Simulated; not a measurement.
# CsPbCl3: the cell at several levels of theory

Aim: relax CsPbCl3 in the database structure with PBE, r2SCAN, PBEsol and LDA and see how far the functionals disagree on the cell.

Code: an electronic-structure code. PAW datasets, plane waves, zero pressure. The values are computed, spin-unpolarised, and not measurements.

**1. Starting point**

The symmetry is R32 (No. 155, trigonal); conventional cell a = 8.006 Å, c = 9.887 Å, 36.59 Å³ an atom. Cs has 12 Cl at 3.85–4.15 Å; Pb has 6 Cl at 2.84 Å; Cl has 2 Pb at 2.84 Å and 4 Cs at 3.85–4.15 Å.

Structure file:

```
CELL_PARAMETERS angstrom
4.00316 2.31122 3.29556
-4.00316 2.31122 3.29556
0.00000 -4.62245 3.29556
ATOMIC_POSITIONS crystal
Cs 0.50000 0.50000 0.50000
Pb 0.00000 0.00000 0.00000
Cl 0.50000 0.01860 0.98140
Cl 0.01860 0.98140 0.50000
Cl 0.98140 0.50000 0.01860
```

**2. Relaxing with PBE**

input.yaml

```yaml
crystal:
  lattice:
    - [4.0031551156, 2.3112226836, 3.2955554574]
    - [-4.0031551156, 2.3112226836, 3.2955554574]
    - [0.0, -4.6224453672, 3.2955554574]
  atoms:
    - { symbol: Cs, position: [0.5, 0.5, 0.5] }
    - { symbol: Pb, position: [0.0, 0.0, 0.0] }
    - { symbol: Cl, position: [0.5, 0.0186003, 0.9813997] }
    - { symbol: Cl, position: [0.0186003, 0.9813997, 0.5] }
    - { symbol: Cl, position: [0.9813997, 0.5, 0.0186003] }
kpoints:
  mp_grid: { grid: [4, 4, 4] }
hamiltonian:
  xc: pbe
scf:
  occupations: { method: fermi_dirac, width: 0.02 }
relax:
  f_tol: 0.005
  cell: {}
```

Launch:

```sh
> dft run input.yaml --threads 4 --pin off --max-ram 5529MiB --backend cpu --events-out ev --progress --plain --runs-dir out
```

Log (excerpt; [...] marks lines left out):

```text
Warning: RAYON_NUM_THREADS=4 ignored (pool sized by the plan → 4); use --threads N
[...]
Pseudopotentials: kind: paw
Pseudopotential: Cs, paw, valence charge 9, recommended cutoff 420 eV (normal), Cs.paw
Pseudopotential: Pb, paw, valence charge 14, recommended cutoff 420 eV (normal), Pb.paw
Pseudopotential: Cl, paw, valence charge 7, recommended cutoff 420 eV (normal), Cl.paw
Functional definition: PBE
[...]
Crystal: 5 atoms, lattice volume = 182.946 Å³
Basis set: ecut = 420 eV, 3623 PW (Γ), exchange–correlation on 80×80×80 points (8 copies of the dense FFT grid, shifted against one another)
Bands: 27, of which v1, the nominal top of the filled ones, is band 22 counted from 1 (21 counted from 0)
Symmetry: 6 space group operations
[...]
  F+E_penalty+E_count = -20823.32545256 eV   max|allowed force component| = 3.839e-5 eV/Å   (the final SCF, on the basis selected at the relaxed cell)
  cell:  # Å, volume = 189.1789 Å³
    - [4.0593838622889, 2.343686365636519, 3.3140719845261692]
    - [-4.0593838622889, 2.343686365636519, 3.3140719845261692]
    - [-5.4908394598974124e-18, -4.687372731273038, 3.3140719845261692]
  atoms:
    - { symbol: Cs, position: [0.5000000000000001, 0.5000000000000001, 0.5000000000000001] }
    - { symbol: Pb, position: [4.099961626243347e-19, -4.350150049350334e-19, 2.5018842310699986e-20] }
    - { symbol: Cl, position: [0.5000000000000001, 6.068986314999858e-5, 0.9999393101368503] }
    - { symbol: Cl, position: [6.068986314999858e-5, 0.9999393101368502, 0.5000000000000001] }
    - { symbol: Cl, position: [0.9999393101368502, 0.5000000000000002, 6.068986314994307e-5] }
```

It took 14 s on 4 threads of Arm Neoverse V2, shared host; peak memory 0.47 GiB.

The path of the relaxation:

| step | energy change (meV/atom) | largest force (eV/Å) | pressure (GPa) | volume (Å³/atom) |
| --- | --- | --- | --- | --- |
| 1 | 0.0 | 0.0082 | 0.75 | 36.589 |
| 2 | -2.3 | 0.0110 | 0.28 | 37.319 |
| 3 | -2.8 | 0.0114 | 0.01 | 37.779 |
| 4 | -2.9 | 0.0097 | -0.03 | 37.849 |
| 5 | -3.2 | 0.0030 | -0.06 | 37.928 |
| 6 | -3.3 | 0.0005 | -0.02 | 37.867 |
| 7 | -3.3 | 0.0000 | 0.00 | 37.836 |
| 8 | -3.3 | 0.0000 | 0.00 | 37.836 |

The table lists every geometry solved, with passes on a fresh basis, whose energies don't compare exactly with the rows above.

|  | before | after | change |
| --- | --- | --- | --- |
| volume (Å³/atom) | 36.589 | 37.836 | +3.41 % |
| shortest distance (Å) | 2.842 | 2.870 | +0.98 % |
| space group | R32 | Pm-3m | changed |

**3. Relaxing with r2SCAN**

It starts from the cell of step 2.

input.yaml

```yaml
crystal:
  lattice:
    - [4.0593838623, 2.3436863656, 3.3140719845]
    - [-4.0593838623, 2.3436863656, 3.3140719845]
    - [0.0, -4.6873727313, 3.3140719845]
  atoms:
    - { symbol: Cs, position: [0.5, 0.5, 0.5] }
    - { symbol: Pb, position: [0.0, 0.0, 0.0] }
    - { symbol: Cl, position: [0.5, 6.06899e-05, 0.9999393101] }
    - { symbol: Cl, position: [6.06899e-05, 0.9999393101, 0.5] }
    - { symbol: Cl, position: [0.9999393101, 0.5, 6.06899e-05] }
kpoints:
  mp_grid: { grid: [4, 4, 4] }
hamiltonian:
  xc: r2scan
scf:
  occupations: { method: fermi_dirac, width: 0.02 }
relax:
  f_tol: 0.005
  cell: {}
```

Launch:

```sh
> dft run input.yaml --threads 4 --pin off --max-ram 5529MiB --backend cpu --events-out ev --progress --plain --runs-dir out
```

Log:

```text
Warning: RAYON_NUM_THREADS=4 ignored (pool sized by the plan → 4); use --threads N
Engine: dft, aarch64-unknown-linux-gnu
[... 1 set-up line as earlier in the session ...]
Pseudopotential: Cs, paw, valence charge 9, recommended cutoff 500 eV (meta_gga), Cs.paw
Pseudopotential: Pb, paw, valence charge 14, recommended cutoff 500 eV (meta_gga), Pb.paw
Pseudopotential: Cl, paw, valence charge 7, recommended cutoff 500 eV (meta_gga), Cl.paw
Functional definition: r2SCAN
  parameter k0 = 0.174
  parameter k1 = 0.065
  parameter a1 = 4.9479
  exchange = r2scan_x(k0 = k0, k1 = k1, a1 = a1)
  correlation = r2scan_c
Crystal: 5 atoms, lattice volume = 189.179 Å³
Basis set: ecut = 500 eV, 4801 PW (Γ), exchange–correlation on 180×180×180 points (64 copies of the dense FFT grid, shifted against one another)
Bands: 27, of which v1, the nominal top of the filled ones, is band 22 counted from 1 (21 counted from 0)
[... 1 set-up line as earlier in the session ...]
Space group: R32 (ITA 155), of the structure as read, at distance tolerance 5.7e-5 Å
k-points: 13 of 64 (time reversal used)
Non-local potential: Cs, projectors of the file, l = 0: 3, l = 1: 2, l = 2: 2, l = 3: 2
Non-local potential: Pb, projectors of the file, l = 0: 2, l = 1: 2, l = 2: 2, l = 3: 2
Non-local potential: Cl, projectors of the file, l = 0: 2, l = 1: 2, l = 2: 2
PAW form: soft (Blöchl's): semilocal exchange-correlation on the pseudo side does not see the compensation charge
PAW frozen core: Cs, regenerated for the run's functional (the file was generated under x = pbe(κ = 0.804, μ = 0.2195149727645171), c = pbe(β = 0.06672455060314922))
PAW frozen core: Pb, regenerated for the run's functional (the file was generated under x = pbe(κ = 0.804, μ = 0.2195149727645171), c = pbe(β = 0.06672455060314922))
PAW frozen core: Cl, regenerated for the run's functional (the file was generated under x = pbe(κ = 0.804, μ = 0.2195149727645171), c = pbe(β = 0.06672455060314922))
PAW one-centre angular grid: Cs, 302 points (default); XC on 160 Gauss nodes
PAW one-centre angular grid: Pb, 590 points (default); XC on 160 Gauss nodes
PAW one-centre angular grid: Cl, 302 points (default); XC on 160 Gauss nodes
Initial density: superposition of atomic densities (neutral atoms: chi_scale 0, normalization atom), corrected by the library's trained network
Initial wavefunctions: pseudopotential atomic-orbital guess
Functional: x = r2scan, c = r2scan; τ floored in thin density (d = 2e-4 eV/Å³)
SCF iter   1: F=—  HF=-20866.116881 eV  |F-HF|=—  |Δ(HF+E_count)|=         —  Δρ=4.38e-3  dr2=2.38e-2  dr2_τ=5.91e-3  ethr=1.77e-3  ⟨swp⟩=8.2  Hψ=1868  notcnv=0
preconditioner: auto → Resta (q_TF=auto, 2.140 Å⁻¹)  ε∞=2.6  [insulator: Δε(μ)=2.571 eV  Ē_g=13.852 eV  σ=0.020 eV  W_gap=1.00  n_scr=26 (ndim 8)  ℏωp=17.5 eV  f_vac=0.081  D(μ)=0.00/eV (n_scr^D=0)  ε∞_Penn≈2.6]
SCF iter   2: F=—  HF=-20866.138641 eV  |F-HF|=—  |Δ(HF+E_count)|=   2.18e-2  Δρ=1.97e-3  dr2=5.49e-3  dr2_τ=2.23e-4  ethr=5.41e-5  ⟨swp⟩=3.4  Hψ=848  notcnv=0  defer=13
SCF iter   3: F=—  HF=-20866.137933 eV  |F-HF|=—  |Δ(HF+E_count)|=   7.08e-4  Δρ=4.83e-4  dr2=3.36e-4  dr2_τ=4.54e-5  ethr=1.25e-5  ⟨swp⟩=2.6  Hψ=594  notcnv=0  defer=13
SCF iter   4: F=—  HF=-20866.137960 eV  |F-HF|=—  |Δ(HF+E_count)|=   2.73e-5  Δρ=7.40e-5  dr2=1.17e-5  dr2_τ=1.47e-6  ethr=7.64e-7  ⟨swp⟩=2.2  Hψ=588  notcnv=0  defer=13
SCF iter   5: F=—  HF=-20866.137914 eV  |F-HF|=—  |Δ(HF+E_count)|=   4.66e-5  Δρ=2.04e-5  dr2=6.74e-7  dr2_τ=6.25e-8  ethr=2.66e-8  ⟨swp⟩=2.4  Hψ=622  notcnv=0  defer=13
SCF iter   6: F=-20866.137914 eV  HF=-20866.137914 eV  |F-HF|=4.48e-9  |Δ(HF+E_count)|=   5.66e-7  Δρ=3.33e-6  dr2=3.21e-8  dr2_τ=1.91e-9  ethr=2.27e-10  ⟨swp⟩=5.2  Hψ=1423  notcnv=0
SCF 1 converged in 6 iterations: F = -20866.137914 eV  dr2 = 3.21e-8
relax step   1: F+E_penalty+E_count = -20866.13791409 eV  Δ(F+E_penalty+E_count) = +0.000e0 eV  max|allowed force component| = 6.956e-5 eV/Å  Δτ_max = 0.0000 Å  P = -0.756 GPa  Ω = 189.179 Å³  (6 SCF iters, dr2 threshold 1.00e-7 eV, accepted)
Crystal: 5 atoms, lattice volume = 185.469 Å³
Basis set: ecut = 500 eV, 4729 PW (Γ), exchange–correlation on 180×180×180 points (64 copies of the dense FFT grid, shifted against one another)
Initial density: handed on by an earlier stage of this run
Initial wavefunctions: those handed on with the density
iter 1 solved again at ethr=2.89e-6 eV; its pass at ethr=3.10e-3 eV (dr2=1.27e-3 eV) is discarded
SCF iter   1: F=—  HF=-20866.138660 eV  |F-HF|=—  |Δ(HF+E_count)|=         —  Δρ=5.21e-4  dr2=1.24e-3  dr2_τ=4.03e-3  ethr=2.89e-6  ⟨swp⟩=2.2  Hψ=2335  notcnv=0
preconditioner: auto → Resta (q_TF=auto, 2.147 Å⁻¹)  ε∞=2.6  [insulator: Δε(μ)=2.499 eV  Ē_g=13.895 eV  σ=0.020 eV  W_gap=1.00  n_scr=26 (ndim 8)  ℏωp=17.7 eV  f_vac=0.071  D(μ)=0.00/eV (n_scr^D=0)  ε∞_Penn≈2.6]
SCF iter   2: F=—  HF=-20866.150646 eV  |F-HF|=—  |Δ(HF+E_count)|=   1.20e-2  Δρ=2.34e-4  dr2=2.08e-4  dr2_τ=1.28e-5  ethr=2.83e-6  ⟨swp⟩=3.2  Hψ=784  notcnv=0
SCF iter   3: F=—  HF=-20866.150567 eV  |F-HF|=—  |Δ(HF+E_count)|=   7.90e-5  Δρ=1.11e-4  dr2=4.55e-5  dr2_τ=7.39e-7  ethr=4.72e-7  ⟨swp⟩=2.9  Hψ=668  notcnv=0
SCF iter   4: F=—  HF=-20866.150565 eV  |F-HF|=—  |Δ(HF+E_count)|=   1.82e-6  Δρ=2.23e-5  dr2=9.48e-7  dr2_τ=5.31e-8  ethr=1.03e-7  ⟨swp⟩=2.0  Hψ=588  notcnv=0
SCF iter   5: F=-20866.150566 eV  HF=-20866.150566 eV  |F-HF|=6.85e-8  |Δ(HF+E_count)|=   7.41e-7  Δρ=6.76e-6  dr2=1.14e-7  dr2_τ=4.40e-9  ethr=1.14e-9  ⟨swp⟩=4.8  Hψ=1275  notcnv=0
SCF 2 converged in 5 iterations: F = -20866.150566 eV  dr2 = 1.14e-7
relax step   2: F+E_penalty+E_count = -20866.15056623 eV  Δ(F+E_penalty+E_count) = -1.265e-2 eV  max|allowed force component| = 5.501e-5 eV/Å  Δτ_max = 0.0000 Å  P = -0.313 GPa  Ω = 185.469 Å³  energy of the carried Pulay correction = +1.676e-4 eV  (5 SCF iters, dr2 threshold 5.00e-7 eV, accepted)
Crystal: 5 atoms, lattice volume = 182.932 Å³
Basis set: ecut = 500 eV, 4697 PW (Γ), exchange–correlation on 180×180×180 points (64 copies of the dense FFT grid, shifted against one another)
iter 1 solved again at ethr=1.46e-6 eV; its pass at ethr=3.10e-3 eV (dr2=6.45e-4 eV) is discarded
SCF iter   1: F=—  HF=-20866.147037 eV  |F-HF|=—  |Δ(HF+E_count)|=         —  Δρ=3.63e-4  dr2=5.89e-4  dr2_τ=1.96e-3  ethr=1.46e-6  ⟨swp⟩=2.5  Hψ=2259  notcnv=0
preconditioner: auto → Resta (q_TF=auto, 2.152 Å⁻¹)  ε∞=2.6  [insulator: Δε(μ)=2.449 eV  Ē_g=13.935 eV  σ=0.020 eV  W_gap=1.00  n_scr=26 (ndim 8)  ℏωp=17.8 eV  f_vac=0.067  D(μ)=0.00/eV (n_scr^D=0)  ε∞_Penn≈2.6]
SCF iter   2: F=—  HF=-20866.153110 eV  |F-HF|=—  |Δ(HF+E_count)|=   6.07e-3  Δρ=1.63e-4  dr2=9.90e-5  dr2_τ=6.24e-6  ethr=1.34e-6  ⟨swp⟩=3.0  Hψ=744  notcnv=0
SCF iter   3: F=—  HF=-20866.153043 eV  |F-HF|=—  |Δ(HF+E_count)|=   6.79e-5  Δρ=7.81e-5  dr2=2.20e-5  dr2_τ=3.81e-7  ethr=2.25e-7  ⟨swp⟩=2.9  Hψ=671  notcnv=0
SCF iter   4: F=—  HF=-20866.153042 eV  |F-HF|=—  |Δ(HF+E_count)|=   2.77e-7  Δρ=1.54e-5  dr2=4.47e-7  dr2_τ=2.56e-8  ethr=5.00e-8  ⟨swp⟩=2.0  Hψ=587  notcnv=0
SCF iter   5: F=-20866.153043 eV  HF=-20866.153043 eV  |F-HF|=3.22e-8  |Δ(HF+E_count)|=   3.72e-7  Δρ=4.62e-6  dr2=5.03e-8  dr2_τ=1.92e-9  ethr=5.59e-10  ⟨swp⟩=4.8  Hψ=1262  notcnv=0
SCF 3 converged in 5 iterations: F = -20866.153043 eV  dr2 = 5.03e-8
relax step   3: F+E_penalty+E_count = -20866.15304264 eV  Δ(F+E_penalty+E_count) = -2.476e-3 eV  max|allowed force component| = 4.242e-5 eV/Å  Δτ_max = 0.0000 Å  P = +0.020 GPa  Ω = 182.932 Å³  energy of the carried Pulay correction = +2.841e-4 eV  (5 SCF iters, dr2 threshold 2.46e-7 eV, accepted)
Initial wavefunctions: pseudopotential atomic-orbital guess (no wavefunctions were taken with the density)
iter 1 solved again at ethr=1.36e-7 eV; its pass at ethr=3.10e-3 eV (dr2=5.98e-5 eV) is discarded
SCF iter   1: F=—  HF=-20866.152813 eV  |F-HF|=—  |Δ(HF+E_count)|=         —  Δρ=2.40e-5  dr2=1.46e-7  dr2_τ=6.42e-7  ethr=1.36e-7  ⟨swp⟩=3.2  Hψ=2962  notcnv=0
preconditioner: auto → Resta (q_TF=auto, 2.152 Å⁻¹)  ε∞=2.6  [insulator: Δε(μ)=2.463 eV  Ē_g=13.923 eV  σ=0.020 eV  W_gap=1.00  n_scr=26 (ndim 8)  ℏωp=17.8 eV  f_vac=0.068  D(μ)=0.00/eV (n_scr^D=0)  ε∞_Penn≈2.6]
SCF iter   2: F=—  HF=-20866.152767 eV  |F-HF|=—  |Δ(HF+E_count)|=   4.60e-5  Δρ=1.29e-5  dr2=4.44e-8  dr2_τ=3.22e-8  ethr=3.31e-10  ⟨swp⟩=2.2  Hψ=689  notcnv=0
SCF iter   3: F=—  HF=-20866.152767 eV  |F-HF|=—  |Δ(HF+E_count)|=   2.29e-7  Δρ=5.32e-7  dr2=4.52e-10  dr2_τ=6.94e-11  ethr=1.01e-10  ⟨swp⟩=2.0  Hψ=637  notcnv=0
SCF iter   4: F=—  HF=-20866.152767 eV  |F-HF|=—  |Δ(HF+E_count)|=   1.13e-9  Δρ=1.94e-7  dr2=5.48e-11  dr2_τ=7.91e-12  ethr=1.00e-12  ⟨swp⟩=5.2  Hψ=1545  notcnv=0
SCF iter   5: F=-20866.152767 eV  HF=-20866.152767 eV  |F-HF|=0.00e0  |Δ(HF+E_count)|=  6.91e-11  Δρ=6.53e-8  dr2=1.03e-11  dr2_τ=1.27e-12  ethr=1.00e-12  ⟨swp⟩=4.3  Hψ=1280  notcnv=0
SCF 4 converged in 5 iterations: F = -20866.152767 eV  dr2 = 1.03e-11
relax step   4: F+E_penalty+E_count = -20866.15276720 eV  Δ(F+E_penalty+E_count) = +2.754e-4 eV  max|allowed force component| = 4.248e-5 eV/Å  Δτ_max = 0.0000 Å  P = +0.020 GPa  Ω = 182.932 Å³  stress off target by 2.02e-2 GPa  SCF on the basis re-selected at this cell (its energy is not comparable with the rows above)  (5 SCF iters)
basis re-selected at this cell: Δ(F+E_penalty+E_count) = +2.754e-4 eV, ΔP = -0.000 GPa vs the last step (what re-selecting the basis moved, of the pressure what is left beyond the Pulay correction that the steps carried, after the strain that the cell walked since its last selection, with what the two solves' SCF thresholds leave and, on support functions, any second-order correction that the steps lacked; it is no measure of the basis error at this ecutwfc). This SCF's stress stands 2.02e-2 GPa from its target on what of the cell is left free (relax.cell.stress_tol is 5.00e-2 GPa) and its largest allowed force component is 4.25e-5 eV/Å (relax.f_tol is 5.00e-3 eV/Å): within both
SCF converged after 5 iterations
Free energy (F): -20866.152767 eV
Harris-Foulkes:  -20866.152767 eV  (|F-HF|=0.00e0)
Internal energy: -20866.152767 eV  (E = F + TS)
E sigma→0 (E₀):  -20866.152767 eV
Fermi energy:    4.552568 eV
--- Per-component energies (eV) ---
  E_band       = -274.727431
  E_kinetic    = 910.015454
  E_local      = -2711.374047  (includes V_loc(G=0)·N_el)
  E_nonlocal   = 465.012757
  E_hartree    = 1026.728230
  E_xc         = -684.617291
  E_vxc        = -689.039608  (∫ρ·V_xc dr)
  E_paw        = -17522.392885  (= ΣΔE_a)
  E_vpaw       = -341.883666  (= ΣTr[D̂ρ^β])
  E_aug_tail   = 0.000122  (compensation charges beyond the density's cutoff)
  E_vtau       = 39.085102  (kinetic-family band-sum trace: ∫τ·v_τ [+ j·A + Jᵃ·Aᵃ] dr)
  E_ewald      = -2350.131268
  E_core_change = 0.606161  (= ΣΔE_core)
  E_smearing   = -0.000000  (= −TS)
  E_closure    = 0.000000  (closes the sum)
  Σ components = -20866.152767   (vs F -20866.152767, Δ=0.00e0)
--- Forces (eV/Å), atoms counted from 1 ---
  atom   1  Cs     0.00000000    -0.00000000    -0.00000000
  atom   2  Pb     0.00000000     0.00000000     0.00000000
  atom   3  Cl     0.00002124    -0.00003679    -0.00000000
  atom   4  Cl    -0.00004248    -0.00000000    -0.00000000
  atom   5  Cl     0.00002124     0.00003679     0.00000000
  max |Σ_I F_I| component: 6.10e-20 eV/Å
--- Stress (GPa, compression-positive) ---
        0.019528       0.000000       0.000000
        0.000000       0.019528      -0.000000
        0.000000      -0.000000       0.020184
  P = ⅓ Tr σ = 0.0197 GPa (0.197 kbar)
--- Relaxed structure (3 steps of the walk, 3 accepted, 1 SCFs on fresh bases) ---
  F+E_penalty+E_count = -20866.15276720 eV   max|allowed force component| = 4.248e-5 eV/Å   (the final SCF, on the basis selected at the relaxed cell)
  cell:  # Å, volume = 182.9323 Å³
    - [4.014122431021174, 2.3175546660937076, 3.277318234525292]
    - [-4.014122431021174, 2.3175546660937076, 3.277318234525292]
    - [2.096771527926662e-34, -4.635109332236861, 3.2773182344903264]
  atoms:
    - { symbol: Cs, position: [0.5, 0.5, 0.5] }
    - { symbol: Pb, position: [1.7338435394941179e-22, -7.700821083094486e-23, -9.637614311949525e-23] }
    - { symbol: Cl, position: [0.5, 5.1451543540914635e-5, 0.9999485484564592] }
    - { symbol: Cl, position: [5.1451543540914635e-5, 0.9999485484564591, 0.5] }
    - { symbol: Cl, position: [0.9999485484564591, 0.5, 5.1451543540914635e-5] }
```

Run time: 17 s. Hardware: 4 threads of Arm Neoverse V2, shared host; peak memory 0.8 GiB.

Ionic steps:

| step | energy change (meV/atom) | largest force (eV/Å) | pressure (GPa) | volume (Å³/atom) |
| --- | --- | --- | --- | --- |
| 1 | 0.0 | 0.0001 | -0.76 | 37.836 |
| 2 | -2.5 | 0.0001 | -0.31 | 37.094 |
| 3 | -3.0 | 0.0000 | 0.02 | 36.586 |
| 4 | -3.0 | 0.0000 | 0.02 | 36.586 |

Step 4 solves the same cell on a plane-wave basis chosen anew, so the energy can jump there without a move.

The table lists every geometry solved, with passes on a fresh basis, whose energies don't compare exactly with the rows above.

```
                       before   after   change
                a (Å)   5.741   5.677  -1.11 %
     volume (Å³/atom)  37.836  36.586  -3.30 %
shortest distance (Å)   2.870   2.838  -1.11 %
          space group   Pm-3m   Pm-3m     same
```

[end of part 1 of 3]
